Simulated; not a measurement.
# BPd2: one candidate of a structure search, part 2 of 3

Where does this trial cell of BPd2 go when cell and atoms are let free?

DFT PBE, scalar-relativistic, plane waves, PAW. Earlier steps stand in the parts before.

### Step 3. Coarse relaxation

Changes to input.yaml since step 2:

```diff
@@ -22 +22,6 @@
   eigenvalues: true
+relax:
+  adjacent_minimum: "off"
+  f_tol: 0.04
+  max_steps: 70
+  cell: { stress_tol: 0.4 }
```

Run with:

```console
$ dft run input.yaml --threads 1 --pin off --max-ram 2560MiB --backend cpu --events-out ev --progress --plain --runs-dir out
```

What it wrote:

```text
Warning: RAYON_NUM_THREADS=1 ignored (pool sized by the plan → 1); use --threads N
Engine: dft, x86_64-unknown-linux-gnu
[... 4 set-up lines as earlier in the session ...]
  parameter kappa = 0.804
  parameter beta = 0.06672455060314922
  exchange = pbe_x(kappa = kappa, mu = beta*pi^2/3)
  correlation = pbe_c(beta = beta)
Crystal: 3 atoms, lattice volume = 32.862 Å³
Basis set: ecut = 420 eV, 661 PW (Γ), exchange–correlation on 36×36×72 points (8 copies of the dense FFT grid, shifted against one another)
Bands: 24, of which v1, the nominal top of the filled ones, is band 20 counted from 1 (19 counted from 0)
[... 2 set-up lines as earlier in the session ...]
k-points: 30 of 144
Non-local potential: B, projectors of the file, l = 0: 2, l = 1: 2, l = 2: 1
Non-local potential: Pd, projectors of the file, l = 0: 2, l = 1: 2, l = 2: 2, l = 3: 1
PAW form: soft (Blöchl's): semilocal exchange-correlation on the pseudo side does not see the compensation charge
PAW one-centre angular grid: B, 110 points (default); XC on 64 Gauss nodes
PAW one-centre angular grid: Pd, 590 points (default); XC on 64 Gauss nodes
Initial density: superposition of atomic densities (neutral atoms: chi_scale 0, normalization atom), corrected by the library's trained network
Initial wavefunctions: pseudopotential atomic-orbital guess
Functional: x = pbe(κ = 0.804, μ = 0.2195149727645171), c = pbe(β = 0.06672455060314922)
SCF iter   1: F=—  HF=-14100.158736 eV  |F-HF|=—  |Δ(HF+E_count)|=         —  Δρ=8.02e-3  dr2=8.42e-3  ethr=1.77e-3  ⟨swp⟩=5.7  Hψ=3132  notcnv=0
preconditioner: auto → Kerker (q_TF=auto, 2.807 Å⁻¹)  [metal: Δε(μ)=0.039 eV  Ē_g=9.490 eV  σ=0.100 eV  W_gap=0.21  n_scr=16 (ndim 8)  ℏωp=31.1 eV  f_vac=0.000  D(μ)=1.30/eV (n_scr^D=8)]
SCF iter   2: F=—  HF=-14100.158205 eV  |F-HF|=—  |Δ(HF+E_count)|=   5.30e-4  Δρ=4.20e-3  dr2=2.66e-3  ethr=2.16e-5  ⟨swp⟩=1.2  Hψ=976  notcnv=0
SCF iter   3: F=—  HF=-14100.158088 eV  |F-HF|=—  |Δ(HF+E_count)|=   1.17e-4  Δρ=7.07e-4  dr2=2.19e-4  ethr=6.81e-6  ⟨swp⟩=2.2  Hψ=1041  notcnv=0
SCF iter   4: F=—  HF=-14100.158055 eV  |F-HF|=—  |Δ(HF+E_count)|=   3.36e-5  Δρ=1.76e-4  dr2=1.29e-5  ethr=5.63e-7  ⟨swp⟩=2.2  Hψ=948  notcnv=0
SCF iter   5: F=—  HF=-14100.158042 eV  |F-HF|=—  |Δ(HF+E_count)|=   1.30e-5  Δρ=4.64e-5  dr2=8.56e-7  ethr=3.30e-8  ⟨swp⟩=2.5  Hψ=1036  notcnv=0
SCF iter   6: F=-14100.158042 eV  HF=-14100.158042 eV  |F-HF|=2.82e-8  |Δ(HF+E_count)|=   4.18e-8  Δρ=1.40e-5  dr2=7.86e-8  ethr=2.56e-10  ⟨swp⟩=6.1  Hψ=2898  notcnv=0
SCF 1 converged in 6 iterations: F = -14100.158042 eV  dr2 = 7.86e-8
relax step   1: F+E_penalty+E_count = -14100.15804153 eV  Δ(F+E_penalty+E_count) = +0.000e0 eV  max|allowed force component| = 4.908e0 eV/Å  Δτ_max = 0.0000 Å  P = +44.938 GPa  Ω = 32.862 Å³  (6 SCF iters, dr2 threshold 1.00e-7 eV, accepted)
Crystal: 3 atoms, lattice volume = 37.898 Å³
Basis set: ecut = 420 eV, 773 PW (Γ), exchange–correlation on 36×36×72 points (8 copies of the dense FFT grid, shifted against one another)
Initial density: handed on by an earlier stage of this run
Initial wavefunctions: those handed on with the density
iter 1 solved again at ethr=2.24e-3 eV; its pass at ethr=3.10e-3 eV (dr2=8.73e-1 eV) is discarded
SCF iter   1: F=—  HF=-14101.427653 eV  |F-HF|=—  |Δ(HF+E_count)|=         —  Δρ=3.34e-2  dr2=8.86e-1  ethr=2.24e-3  ⟨swp⟩=1.0  Hψ=3799  notcnv=0
preconditioner: auto → Kerker (q_TF=auto, 2.741 Å⁻¹)  [metal: Δε(μ)=0.044 eV  Ē_g=8.589 eV  σ=0.100 eV  W_gap=0.24  n_scr=16 (ndim 8)  ℏωp=28.9 eV  f_vac=0.000  D(μ)=0.92/eV (n_scr^D=2)]
SCF iter   2: F=—  HF=-14101.323143 eV  |F-HF|=—  |Δ(HF+E_count)|=   1.05e-1  Δρ=1.99e-2  dr2=3.43e-1  ethr=2.24e-3  ⟨swp⟩=1.9  Hψ=773  notcnv=0
SCF iter   3: F=—  HF=-14101.259550 eV  |F-HF|=—  |Δ(HF+E_count)|=   6.36e-2  Δρ=2.42e-3  dr2=1.17e-3  ethr=8.79e-4  ⟨swp⟩=2.0  Hψ=1119  notcnv=0  defer=6
SCF iter   4: F=—  HF=-14101.259896 eV  |F-HF|=—  |Δ(HF+E_count)|=   3.46e-4  Δρ=6.22e-4  dr2=1.22e-4  ethr=2.99e-6  ⟨swp⟩=2.1  Hψ=1183  notcnv=0  defer=6
SCF iter   5: F=—  HF=-14101.259792 eV  |F-HF|=—  |Δ(HF+E_count)|=   1.04e-4  Δρ=2.33e-4  dr2=1.86e-5  ethr=3.12e-7  ⟨swp⟩=2.5  Hψ=1177  notcnv=0  defer=6
SCF iter   6: F=—  HF=-14101.259793 eV  |F-HF|=—  |Δ(HF+E_count)|=   7.83e-7  Δρ=6.88e-5  dr2=1.29e-6  ethr=4.77e-8  ⟨swp⟩=2.2  Hψ=949  notcnv=0  defer=6
SCF iter   7: F=-14101.259793 eV  HF=-14101.259793 eV  |F-HF|=4.20e-8  |Δ(HF+E_count)|=   2.92e-7  Δρ=1.56e-5  dr2=6.70e-8  ethr=7.69e-10  ⟨swp⟩=6.1  Hψ=2941  notcnv=0
SCF 2 converged in 7 iterations: F = -14101.259793 eV  dr2 = 6.70e-8
relax step   2: F+E_penalty+E_count = -14101.25979334 eV  Δ(F+E_penalty+E_count) = -1.102e0 eV  max|allowed force component| = 1.746e-1 eV/Å  Δτ_max = 0.1054 Å  P = +4.557 GPa  Ω = 37.898 Å³  energy of the carried Pulay correction = -4.461e-3 eV  (7 SCF iters, dr2 threshold 3.00e-7 eV, accepted)
Crystal: 3 atoms, lattice volume = 38.288 Å³
Basis set: ecut = 420 eV, 765 PW (Γ), exchange–correlation on 36×36×72 points (8 copies of the dense FFT grid, shifted against one another)
iter 1 solved again at ethr=1.83e-5 eV; its pass at ethr=3.10e-3 eV (dr2=7.13e-3 eV) is discarded
SCF iter   1: F=—  HF=-14101.306327 eV  |F-HF|=—  |Δ(HF+E_count)|=         —  Δρ=2.79e-3  dr2=7.32e-3  ethr=1.83e-5  ⟨swp⟩=1.0  Hψ=3490  notcnv=0
preconditioner: auto → none  [insulator: Δε(μ)=0.150 eV  Ē_g=8.363 eV  σ=0.100 eV  W_gap=0.56  n_scr=16 (ndim 8)  ℏωp=28.8 eV  f_vac=0.000  D(μ)=1.08/eV (n_scr^D=2)  ε∞_Penn≈12.8]
SCF iter   2: F=—  HF=-14101.305407 eV  |F-HF|=—  |Δ(HF+E_count)|=   9.20e-4  Δρ=1.54e-3  dr2=1.61e-3  ethr=1.83e-5  ⟨swp⟩=2.0  Hψ=1026  notcnv=0
SCF iter   3: F=—  HF=-14101.305069 eV  |F-HF|=—  |Δ(HF+E_count)|=   3.39e-4  Δρ=7.36e-4  dr2=2.84e-4  ethr=4.12e-6  ⟨swp⟩=2.0  Hψ=1045  notcnv=0
SCF iter   4: F=—  HF=-14101.304920 eV  |F-HF|=—  |Δ(HF+E_count)|=   1.48e-4  Δρ=2.62e-4  dr2=2.78e-5  ethr=7.27e-7  ⟨swp⟩=1.2  Hψ=727  notcnv=0
SCF iter   5: F=—  HF=-14101.304917 eV  |F-HF|=—  |Δ(HF+E_count)|=   3.34e-6  Δρ=4.31e-5  dr2=4.25e-7  ethr=7.12e-8  ⟨swp⟩=1.6  Hψ=769  notcnv=0
SCF iter   6: F=-14101.304917 eV  HF=-14101.304917 eV  |F-HF|=9.06e-10  |Δ(HF+E_count)|=   9.23e-8  Δρ=5.60e-6  dr2=6.41e-9  ethr=7.69e-10  ⟨swp⟩=5.1  Hψ=2799  notcnv=0
SCF 3 converged in 6 iterations: F = -14101.304917 eV  dr2 = 6.41e-9
relax step   3: F+E_penalty+E_count = -14101.30491703 eV  Δ(F+E_penalty+E_count) = -4.512e-2 eV  max|allowed force component| = 1.744e-1 eV/Å  Δτ_max = 0.0049 Å  P = +2.317 GPa  Ω = 38.288 Å³  energy of the carried Pulay correction = -4.780e-3 eV  (6 SCF iters, dr2 threshold 3.00e-7 eV, accepted)
Crystal: 3 atoms, lattice volume = 38.732 Å³
iter 1 solved again at ethr=1.76e-5 eV; its pass at ethr=3.10e-3 eV (dr2=6.85e-3 eV) is discarded
SCF iter   1: F=—  HF=-14101.320955 eV  |F-HF|=—  |Δ(HF+E_count)|=         —  Δρ=2.77e-3  dr2=7.53e-3  ethr=1.76e-5  ⟨swp⟩=1.0  Hψ=3392  notcnv=0
preconditioner: auto → Kerker (q_TF=auto, 2.731 Å⁻¹)  [metal: Δε(μ)=0.073 eV  Ē_g=8.284 eV  σ=0.100 eV  W_gap=0.36  n_scr=16 (ndim 8)  ℏωp=28.6 eV  f_vac=0.000  D(μ)=1.08/eV (n_scr^D=2)]
SCF iter   2: F=—  HF=-14101.320103 eV  |F-HF|=—  |Δ(HF+E_count)|=   8.52e-4  Δρ=1.62e-3  dr2=2.74e-3  ethr=1.76e-5  ⟨swp⟩=1.0  Hψ=720  notcnv=0
SCF iter   3: F=—  HF=-14101.319622 eV  |F-HF|=—  |Δ(HF+E_count)|=   4.81e-4  Δρ=2.20e-4  dr2=2.40e-5  ethr=7.03e-6  ⟨swp⟩=2.3  Hψ=946  notcnv=0
SCF iter   4: F=—  HF=-14101.319495 eV  |F-HF|=—  |Δ(HF+E_count)|=   1.27e-4  Δρ=6.40e-5  dr2=1.77e-6  ethr=6.16e-8  ⟨swp⟩=2.2  Hψ=1092  notcnv=0
SCF iter   5: F=—  HF=-14101.319495 eV  |F-HF|=—  |Δ(HF+E_count)|=   2.13e-7  Δρ=2.43e-5  dr2=3.09e-7  ethr=4.54e-9  ⟨swp⟩=2.6  Hψ=1173  notcnv=0
SCF iter   6: F=-14101.319495 eV  HF=-14101.319495 eV  |F-HF|=4.44e-9  |Δ(HF+E_count)|=   3.41e-8  Δρ=6.65e-6  dr2=1.75e-8  ethr=7.69e-10  ⟨swp⟩=4.5  Hψ=2457  notcnv=0
SCF 4 converged in 6 iterations: F = -14101.319495 eV  dr2 = 1.75e-8
relax step   4: F+E_penalty+E_count = -14101.31949487 eV  Δ(F+E_penalty+E_count) = -1.458e-2 eV  max|allowed force component| = 9.551e-2 eV/Å  Δτ_max = 0.0082 Å  P = +0.424 GPa  Ω = 38.732 Å³  energy of the carried Pulay correction = -5.139e-3 eV  (6 SCF iters, dr2 threshold 3.00e-7 eV, accepted)
Crystal: 3 atoms, lattice volume = 38.872 Å³
iter 1 solved again at ethr=1.92e-6 eV; its pass at ethr=3.10e-3 eV (dr2=7.50e-4 eV) is discarded
SCF iter   1: F=—  HF=-14101.320494 eV  |F-HF|=—  |Δ(HF+E_count)|=         —  Δρ=1.06e-3  dr2=7.66e-4  ethr=1.92e-6  ⟨swp⟩=2.2  Hψ=3315  notcnv=0
preconditioner: auto → Kerker (q_TF=auto, 2.730 Å⁻¹)  [metal: Δε(μ)=0.029 eV  Ē_g=8.274 eV  σ=0.100 eV  W_gap=0.16  n_scr=16 (ndim 8)  ℏωp=28.6 eV  f_vac=0.000  D(μ)=1.12/eV (n_scr^D=2)]
SCF iter   2: F=—  HF=-14101.320398 eV  |F-HF|=—  |Δ(HF+E_count)|=   9.69e-5  Δρ=6.17e-4  dr2=2.56e-4  ethr=1.92e-6  ⟨swp⟩=1.0  Hψ=720  notcnv=0
SCF iter   3: F=—  HF=-14101.320230 eV  |F-HF|=—  |Δ(HF+E_count)|=   1.67e-4  Δρ=7.21e-5  dr2=1.75e-6  ethr=6.56e-7  ⟨swp⟩=2.0  Hψ=955  notcnv=0
iter 4 did not close the SCF: its close was put off for the readings that it lacked (scf_convergence_deferred on its scf_iter line)
SCF iter   4: F=-14101.320230 eV  HF=-14101.320230 eV  |F-HF|=1.75e-8  |Δ(HF+E_count)|=   2.87e-7  Δρ=1.48e-5  dr2=7.14e-8  ethr=4.50e-9  ⟨swp⟩=2.1  Hψ=1111  notcnv=0
iter 5 did not close the SCF: its close was put off for the readings that it lacked (scf_convergence_deferred on its scf_iter line)
SCF iter   5: F=-14101.320230 eV  HF=-14101.320230 eV  |F-HF|=1.38e-9  |Δ(HF+E_count)|=   8.25e-9  Δρ=4.04e-6  dr2=6.93e-9  ethr=1.83e-10  ⟨swp⟩=1.8  Hψ=896  notcnv=0
SCF iter   6: F=-14101.320230 eV  HF=-14101.320230 eV  |F-HF|=7.64e-11  |Δ(HF+E_count)|=  9.79e-10  Δρ=1.06e-6  dr2=2.44e-10  ethr=1.78e-11  ⟨swp⟩=1.8  Hψ=1964  notcnv=0
SCF 5 converged in 6 iterations: F = -14101.320230 eV  dr2 = 2.44e-10
relax step   5: F+E_penalty+E_count = -14101.32023015 eV  Δ(F+E_penalty+E_count) = -7.353e-4 eV  max|allowed force component| = 8.647e-3 eV/Å  Δτ_max = 0.0052 Å  P = +0.108 GPa  Ω = 38.872 Å³  energy of the carried Pulay correction = -5.251e-3 eV  (6 SCF iters, dr2 threshold 3.00e-7 eV, accepted)
Basis set: ecut = 420 eV, 773 PW (Γ), exchange–correlation on 40×40×72 points (8 copies of the dense FFT grid, shifted against one another)
Initial wavefunctions: pseudopotential atomic-orbital guess (no wavefunctions were taken with the density)
iter 1 solved again at ethr=3.49e-8 eV; its pass at ethr=3.10e-3 eV (dr2=1.36e-5 eV) is discarded
SCF iter   1: F=—  HF=-14101.327415 eV  |F-HF|=—  |Δ(HF+E_count)|=         —  Δρ=6.00e-4  dr2=1.01e-5  ethr=3.49e-8  ⟨swp⟩=3.4  Hψ=5011  notcnv=0
preconditioner: auto → Kerker (q_TF=auto, 2.730 Å⁻¹)  [metal: Δε(μ)=0.034 eV  Ē_g=8.272 eV  σ=0.100 eV  W_gap=0.19  n_scr=16 (ndim 8)  ℏωp=28.6 eV  f_vac=0.000  D(μ)=1.13/eV (n_scr^D=2)]
SCF iter   2: F=—  HF=-14101.327640 eV  |F-HF|=—  |Δ(HF+E_count)|=   2.25e-4  Δρ=3.12e-4  dr2=2.76e-6  ethr=2.58e-8  ⟨swp⟩=2.4  Hψ=1027  notcnv=0
SCF iter   3: F=—  HF=-14101.327721 eV  |F-HF|=—  |Δ(HF+E_count)|=   8.08e-5  Δρ=2.45e-5  dr2=3.93e-8  ethr=7.09e-9  ⟨swp⟩=2.0  Hψ=1023  notcnv=0
SCF iter   4: F=—  HF=-14101.327721 eV  |F-HF|=—  |Δ(HF+E_count)|=   2.13e-7  Δρ=4.30e-6  dr2=6.01e-9  ethr=1.01e-10  ⟨swp⟩=2.1  Hψ=1054  notcnv=0
iter 5 did not close the SCF: its close was put off for the readings that it lacked (scf_convergence_deferred on its scf_iter line)
SCF iter   5: F=-14101.327721 eV  HF=-14101.327721 eV  |F-HF|=2.60e-10  |Δ(HF+E_count)|=   2.37e-9  Δρ=7.04e-7  dr2=4.61e-10  ethr=1.54e-11  ⟨swp⟩=2.1  Hψ=924  notcnv=0
SCF iter   6: F=-14101.327721 eV  HF=-14101.327721 eV  |F-HF|=0.00e0  |Δ(HF+E_count)|=  2.73e-11  Δρ=2.12e-7  dr2=2.28e-11  ethr=1.18e-12  ⟨swp⟩=2.5  Hψ=2283  notcnv=0
SCF 6 converged in 6 iterations: F = -14101.327721 eV  dr2 = 2.28e-11
relax step   6: F+E_penalty+E_count = -14101.32772099 eV  Δ(F+E_penalty+E_count) = -7.491e-3 eV  max|allowed force component| = 6.814e-3 eV/Å  Δτ_max = 0.0000 Å  P = +0.374 GPa  Ω = 38.872 Å³  stress off target by 6.16e-1 GPa  SCF on the basis re-selected at this cell (its energy is not comparable with the rows above)  (6 SCF iters)
basis re-selected at this cell: Δ(F+E_penalty+E_count) = -7.491e-3 eV, ΔP = +0.266 GPa vs the last step (what re-selecting the basis moved, of the pressure what is left beyond the Pulay correction that the steps carried, after the strain that the cell walked since its last selection, with what the two solves' SCF thresholds leave and, on support functions, any second-order correction that the steps lacked; it is no measure of the basis error at this ecutwfc). The dense FFT grid was sized anew with the basis: this SCF ran on 20×20×36 points, the steps before it on 18×18×36, so part of this shift can come from that change (see relax.cell in the input reference). This SCF's stress stands 6.16e-1 GPa from its target on what of the cell is left free (relax.cell.stress_tol is 4.00e-1 GPa) and its largest allowed force component is 6.81e-3 eV/Å (relax.f_tol is 4.00e-2 eV/Å): not within both, so this SCF does not close the relaxation
Crystal: 3 atoms, lattice volume = 38.993 Å³
Basis set: ecut = 420 eV, 781 PW (Γ), exchange–correlation on 40×40×72 points (8 copies of the dense FFT grid, shifted against one another)
iter 1 solved again at ethr=8.36e-7 eV; its pass at ethr=3.10e-3 eV (dr2=3.26e-4 eV) is discarded
SCF iter   1: F=—  HF=-14101.327830 eV  |F-HF|=—  |Δ(HF+E_count)|=         —  Δρ=6.81e-4  dr2=3.69e-4  ethr=8.36e-7  ⟨swp⟩=2.7  Hψ=3400  notcnv=0
preconditioner: auto → Kerker (q_TF=auto, 2.728 Å⁻¹)  [metal: Δε(μ)=0.039 eV  Ē_g=8.253 eV  σ=0.100 eV  W_gap=0.21  n_scr=16 (ndim 8)  ℏωp=28.5 eV  f_vac=0.000  D(μ)=1.14/eV (n_scr^D=2)]
SCF iter   2: F=—  HF=-14101.327785 eV  |F-HF|=—  |Δ(HF+E_count)|=   4.43e-5  Δρ=3.76e-4  dr2=1.23e-4  ethr=8.36e-7  ⟨swp⟩=1.0  Hψ=720  notcnv=0
SCF iter   3: F=—  HF=-14101.327749 eV  |F-HF|=—  |Δ(HF+E_count)|=   3.61e-5  Δρ=6.19e-5  dr2=2.64e-6  ethr=3.15e-7  ⟨swp⟩=1.4  Hψ=769  notcnv=0
iter 4 did not close the SCF: its close was put off for the readings that it lacked (scf_convergence_deferred on its scf_iter line)
SCF iter   4: F=-14101.327749 eV  HF=-14101.327749 eV  |F-HF|=6.82e-10  |Δ(HF+E_count)|=   3.76e-7  Δρ=1.68e-5  dr2=7.08e-8  ethr=6.77e-9  ⟨swp⟩=2.1  Hψ=957  notcnv=0
iter 5 did not close the SCF: its close was put off for the readings that it lacked (scf_convergence_deferred on its scf_iter line)
SCF iter   5: F=-14101.327749 eV  HF=-14101.327749 eV  |F-HF|=1.05e-9  |Δ(HF+E_count)|=   1.09e-8  Δρ=4.41e-6  dr2=6.29e-9  ethr=1.81e-10  ⟨swp⟩=2.0  Hψ=1047  notcnv=0
SCF iter   6: F=-14101.327749 eV  HF=-14101.327749 eV  |F-HF|=4.91e-11  |Δ(HF+E_count)|=   1.97e-9  Δρ=1.43e-6  dr2=1.06e-9  ethr=1.61e-11  ⟨swp⟩=1.5  Hψ=1935  notcnv=0
SCF 7 converged in 6 iterations: F = -14101.327749 eV  dr2 = 1.06e-9
relax step   7: F+E_penalty+E_count = -14101.32774876 eV  Δ(F+E_penalty+E_count) = -2.777e-5 eV  max|allowed force component| = 1.470e-2 eV/Å  Δτ_max = 0.0004 Å  P = -0.183 GPa  Ω = 38.993 Å³  energy of the carried Pulay correction = -7.760e-5 eV  (6 SCF iters, dr2 threshold 3.00e-7 eV, accepted)
iter 1 solved again at ethr=6.38e-9 eV; its pass at ethr=3.10e-3 eV (dr2=2.49e-6 eV) is discarded
SCF iter   1: F=—  HF=-14101.327789 eV  |F-HF|=—  |Δ(HF+E_count)|=         —  Δρ=1.58e-4  dr2=2.05e-7  ethr=6.38e-9  ⟨swp⟩=4.0  Hψ=5267  notcnv=0
preconditioner: auto → Kerker (q_TF=auto, 2.728 Å⁻¹)  [metal: Δε(μ)=0.037 eV  Ē_g=8.248 eV  σ=0.100 eV  W_gap=0.21  n_scr=16 (ndim 8)  ℏωp=28.5 eV  f_vac=0.000  D(μ)=1.14/eV (n_scr^D=2)]
SCF iter   2: F=—  HF=-14101.327810 eV  |F-HF|=—  |Δ(HF+E_count)|=   2.06e-5  Δρ=8.01e-5  dr2=5.28e-8  ethr=5.25e-10  ⟨swp⟩=1.1  Hψ=722  notcnv=0
iter 3 did not close the SCF: its close was put off for the readings that it lacked (scf_convergence_deferred on its scf_iter line)
SCF iter   3: F=-14101.327821 eV  HF=-14101.327821 eV  |F-HF|=1.58e-10  |Δ(HF+E_count)|=   1.12e-5  Δρ=6.36e-7  dr2=1.33e-10  ethr=1.35e-10  ⟨swp⟩=1.0  Hψ=720  notcnv=0
iter 4 did not close the SCF: its close was put off for the readings that it lacked (scf_convergence_deferred on its scf_iter line)
SCF iter   4: F=-14101.327821 eV  HF=-14101.327821 eV  |F-HF|=1.09e-11  |Δ(HF+E_count)|=  1.16e-10  Δρ=2.96e-7  dr2=4.83e-11  ethr=1.00e-12  ⟨swp⟩=1.9  Hψ=904  notcnv=0
iter 5 did not close the SCF: its close was put off for the readings that it lacked (scf_convergence_deferred on its scf_iter line)
SCF iter   5: F=-14101.327821 eV  HF=-14101.327821 eV  |F-HF|=3.64e-12  |Δ(HF+E_count)|=  2.36e-11  Δρ=8.76e-8  dr2=6.25e-12  ethr=1.00e-12  ⟨swp⟩=1.0  Hψ=720  notcnv=0
iter 6 did not close the SCF: its close was put off for the readings that it lacked (scf_convergence_deferred on its scf_iter line)
SCF iter   6: F=-14101.327821 eV  HF=-14101.327821 eV  |F-HF|=1.82e-12  |Δ(HF+E_count)|=  1.82e-12  Δρ=1.50e-8  dr2=9.64e-14  ethr=1.00e-12  ⟨swp⟩=1.0  Hψ=720  notcnv=0
SCF iter   7: F=-14101.327821 eV  HF=-14101.327821 eV  |F-HF|=1.82e-12  |Δ(HF+E_count)|=  3.64e-12  Δρ=3.67e-9  dr2=4.38e-15  ethr=1.00e-12  ⟨swp⟩=1.1  Hψ=1572  notcnv=0
SCF 8 converged in 7 iterations: F = -14101.327821 eV  dr2 = 4.38e-15
relax step   8: F+E_penalty+E_count = -14101.32782122 eV  Δ(F+E_penalty+E_count) = -7.246e-5 eV  max|allowed force component| = 1.473e-2 eV/Å  Δτ_max = 0.0000 Å  P = -0.185 GPa  Ω = 38.993 Å³  stress off target by 2.18e-1 GPa  SCF on the basis re-selected at this cell (its energy is not comparable with the rows above)  (7 SCF iters)
basis re-selected at this cell: Δ(F+E_penalty+E_count) = -7.246e-5 eV, ΔP = -0.002 GPa vs the last step (what re-selecting the basis moved, of the pressure what is left beyond the Pulay correction that the steps carried, after the strain that the cell walked since its last selection, with what the two solves' SCF thresholds leave and, on support functions, any second-order correction that the steps lacked; it is no measure of the basis error at this ecutwfc). This SCF's stress stands 2.18e-1 GPa from its target on what of the cell is left free (relax.cell.stress_tol is 4.00e-1 GPa) and its largest allowed force component is 1.47e-2 eV/Å (relax.f_tol is 4.00e-2 eV/Å): within both
SCF converged after 7 iterations
Free energy (F): -14101.327821 eV
Harris-Foulkes:  -14101.327821 eV  (|F-HF|=1.82e-12)
Internal energy: -14101.322123 eV  (E = F + TS)
E sigma→0 (E₀):  -14101.324972 eV
Entropy (-TS):   -0.005698 eV (-1.899 meV/atom)
Fermi energy:    17.279854 eV
--- Per-component energies (eV) ---
  E_band       = -367.004641
  E_kinetic    = 1071.517142
  E_local      = -4214.456042  (includes V_loc(G=0)·N_el)
  E_nonlocal   = 444.487790
  E_hartree    = 1726.589388
  E_xc         = -369.003591
  E_vxc        = -460.925122  (∫ρ·V_xc dr)
  E_paw        = -7578.442791  (= ΣΔE_a)
  E_vpaw       = -660.807602  (= ΣTr[D̂ρ^β])
  E_aug_tail   = 0.000419  (compensation charges beyond the density's cutoff)
  E_ewald      = -5182.014437
  E_smearing   = -0.005698  (= −TS)
  E_closure    = -0.000000  (closes the sum)
  Σ components = -14101.327821   (vs F -14101.327821, Δ=0.00e0)
--- Forces (eV/Å), atoms counted from 1 ---
  atom   1  B      0.00000000     0.00000000    -0.00000000
  atom   2  Pd     0.00000000     0.00000000     0.01473128
  atom   3  Pd    -0.00000000     0.00000000    -0.01473128
  max |Σ_I F_I| component: 1.10e-29 eV/Å
--- Stress (GPa, compression-positive) ---
       -0.217971      -0.000000      -0.000000
       -0.000000      -0.217971       0.000000
       -0.000000       0.000000      -0.118144
  P = ⅓ Tr σ = -0.1847 GPa (-1.847 kbar)
--- Band table (eV; the first three rows and the last of 30) ---
  k-point 0: bands = ["-67.7643", "-67.7364", "-33.6063", "-33.3764", "-33.3764", "-33.3495", "-33.3495", "-33.2976", "6.1456", "10.6911", "11.7765", "11.7959", "12.3324", "13.6926", "13.6926", "14.6713", "15.6496", "15.7561", "15.7561", "15.8234", "18.2505", "21.8979", "21.8979", "25.9953"]
  k-point 1: bands = ["-67.7605", "-67.7402", "-33.5639", "-33.3728", "-33.3728", "-33.3531", "-33.3531", "-33.3412", "6.2594", "10.4265", "11.8403", "12.0621", "12.2600", "13.8590", "13.8590", "14.2376", "15.4804", "15.4804", "15.6701", "15.8022", "18.9774", "22.0879", "22.0879", "24.7791"]
  k-point 2: bands = ["-67.7536", "-67.7472", "-33.4847", "-33.4216", "-33.3665", "-33.3665", "-33.3594", "-33.3594", "6.3832", "10.1702", "11.9414", "12.1504", "12.4628", "13.6807", "14.0971", "14.0971", "15.1393", "15.1393", "15.7017", "15.7700", "19.9443", "22.2747", "22.2747", "23.4505"]
  k-point 29: bands = ["-67.7060", "-67.6998", "-33.6084", "-33.6084", "-33.5988", "-33.5988", "-33.4278", "-33.3700", "9.6674", "10.8039", "10.8039", "10.8304", "13.5145", "13.5145", "14.1461", "14.9275", "16.8445", "16.8675", "18.8470", "18.9057", "18.9057", "22.7563", "22.8870", "22.8870"]
--- Relaxed structure (6 steps of the walk, 6 accepted, 2 SCFs on fresh bases) ---
  F+E_penalty+E_count = -14101.32782122 eV   max|allowed force component| = 1.473e-2 eV/Å   (the final SCF, on the basis selected at the relaxed cell)
  cell:  # Å, volume = 38.9929 Å³
    - [2.7000367113771953, -9.709690994106979e-35, 0.0]
    - [-9.709690994106979e-35, 2.7000367113771953, 0.0]
    - [0.0, 0.0, 5.348679475492737]
  atoms:
    - { symbol: B, position: [-1.0191098197673932e-35, 4.9499619817273394e-36, 0.0] }
    - { symbol: Pd, position: [0.49999999999999994, 0.49999999999999994, 0.7538361480385556] }
    - { symbol: Pd, position: [0.49999999999999994, 0.49999999999999994, 0.2461638519614445] }
```

It took 9.3 s on 1 thread of Intel Xeon Platinum 8375C at 2.90GHz (Ice Lake), shared host; peak memory 0.42 GiB.

Relaxation path:

```
step  E - E(step 1) (eV/cell)  largest force component (eV/Å)  pressure (GPa)  volume (Å³)
   1                   0.0000                          4.9081           44.94        32.86
   2                  -1.1018                          0.1746            4.56        37.90
   3                  -1.1469                          0.1744            2.32        38.29
   4                  -1.1615                          0.0955            0.42        38.73
   5                  -1.1622                          0.0086            0.11        38.87
   6                  -1.1697                          0.0068            0.37        38.87
   7                  -1.1697                          0.0147           -0.18        38.99
   8                  -1.1698                          0.0147           -0.18        38.99
```

Step 1 is the start. Steps 6, 8 each repeat the geometry before them on a plane-wave basis chosen anew, so the energy can jump there without any move.

|  | before | after | change |
| --- | --- | --- | --- |
| a (Å) | 2.584 | 2.700 | +4.5 % |
| b (Å) | 2.584 | 2.700 | +4.5 % |
| c (Å) | 4.923 | 5.349 | +8.7 % |
| volume (Å³/atom) | 10.95 | 13.00 | +18.7 % |
| shortest distance (Å) | 2.251 | 2.319 | +3.0 % |
| space group (0.01 Å) | P4/mmm | P4/mmm | same |

The run keeps the 16 symmetry operations of the start, so it could not have lowered the symmetry.

[end of part 2 of 3]
